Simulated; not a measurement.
**YbHgH2: from a guess to a relaxed structure**

The task: take a trial cell of YbHgH2 to zero force and stress.

Program: an electronic-structure code. Level of theory: DFT PBE, scalar-relativistic, plane waves, PAW. These are calculated values, not measurements.

**1. The structure to begin with**

The structure is orthorhombic, space group Amm2 (No. 38). The conventional cell has a = 3.681 Å, b = 4.671 Å, c = 6.217 Å, α = 90.00°, β = 90.00°, γ = 90.00°. Around Yb (site symmetry mm2) lie 4 H at 2.00 to 2.06 Å. Around Hg (site symmetry mm2) lie 8 H at 2.72 to 2.75 Å and 6 Yb at 3.04 to 3.05 Å. Around H (site symmetry m) lie 1 H at 1.43 Å and 2 Yb at 2.00 to 2.06 Å.

As a file:

```cif
data_structure
_symmetry_space_group_name_H-M 'Amm2'
_symmetry_Int_Tables_number 38
_cell_length_a 3.6811
_cell_length_b 4.6706
_cell_length_c 6.2167
_cell_angle_alpha 90.000
_cell_angle_beta 90.000
_cell_angle_gamma 90.000
_cell_volume 106.88
loop_
_atom_site_label
_atom_site_type_symbol
_atom_site_symmetry_multiplicity
_atom_site_Wyckoff_symbol
_atom_site_fract_x
_atom_site_fract_y
_atom_site_fract_z
_atom_site_occupancy
Yb1 Yb 2 b 0.50000 0.50000 0.11273 1
Hg1 Hg 2 a 0.00000 0.50000 0.50292 1
H1 H 4 e 0.50000 0.65338 0.80268 1
```

A structure generator made this guess: species swapped into a database cell of ErNiC2 (Amm2, No. 38), with Hg on the Er sites, Yb on the Ni sites and H on the C sites. The dimensions are guesses.

**2. Probe: one point on a coarse mesh**

input.yaml reads:

```yaml
crystal:
  lattice:
    - [3.68112578, 0.0, 0.0]
    - [0.0, 2.33528851, 3.10836391]
    - [0.0, -2.33528851, 3.10836391]
  atoms:
    - { symbol: Yb, position: [0.5, 0.61272728, 0.61272728] }
    - { symbol: Hg, position: [0.0, 0.00291914, 0.00291914] }
    - { symbol: H, position: [0.5, 0.45605442, 0.14930014] }
    - { symbol: H, position: [0.5, 0.14930014, 0.45605442] }
basis:
  ecutwfc: 420
kpoints:
  mp_grid: { grid: [6, 6, 6] }
hamiltonian:
  xc: pbe
scf:
  occupations: { method: gaussian, width: 0.1 }
  lower_state_search: "off"
output:
  forces: true
  stress: true
  eigenvalues: true
```

Run with:

```sh
> dft run input.yaml --threads 1 --pin off --max-ram 2560MiB --backend cpu --events-out ev --progress --plain --runs-dir out
```

What it wrote, cut to the lines that bear on the results:

```text
[...]
SCF converged after 9 iterations
Free energy (F): -27639.815331 eV
[...]
E sigma→0 (E₀):  -27639.809777 eV
Entropy (-TS):   -0.011108 eV (-2.777 meV/atom)
Fermi energy:    14.143143 eV
[...]
--- Forces (eV/Å), atoms counted from 1 ---
  atom   1  Yb     0.00000000    -0.00000000    -0.76814744
  atom   2  Hg     0.00000000    -0.00000000     0.10000089
  atom   3  H      0.00000000    -0.18351821     0.33404205
  atom   4  H      0.00000000     0.18351821     0.33404205
[...]
--- Stress (GPa, compression-positive) ---
       10.999434       0.000000       0.000000
        0.000000      13.864221       0.000000
        0.000000       0.000000       7.872847
  P = ⅓ Tr σ = 10.9122 GPa (109.122 kbar)
--- Band table (eV; the first three rows and the last of 52) ---
  k-point 0: bands = ["-101.1139", "-49.5642", "-49.5422", "-49.5339", "-36.9946", "-9.3165", "-9.2981", "-9.2377", "5.0443", "6.5519", "6.6327", "6.9661", "7.0154", "7.1306", "11.8287", "12.1340", "13.7368", "13.7685", "13.7929", "13.8020", "13.8351", "13.8411", "13.9038", "16.9061", [...]
[...]
```

Wall time 9.3 s (1 thread of Arm Neoverse V1, shared host); peak memory 0.39 GiB.

Read-out: pressure 10.9 GPa, largest force 0.77 eV/Å, gap on this mesh none (metal). A cheap, loose relaxation comes first.

[end of part 1 of 4]
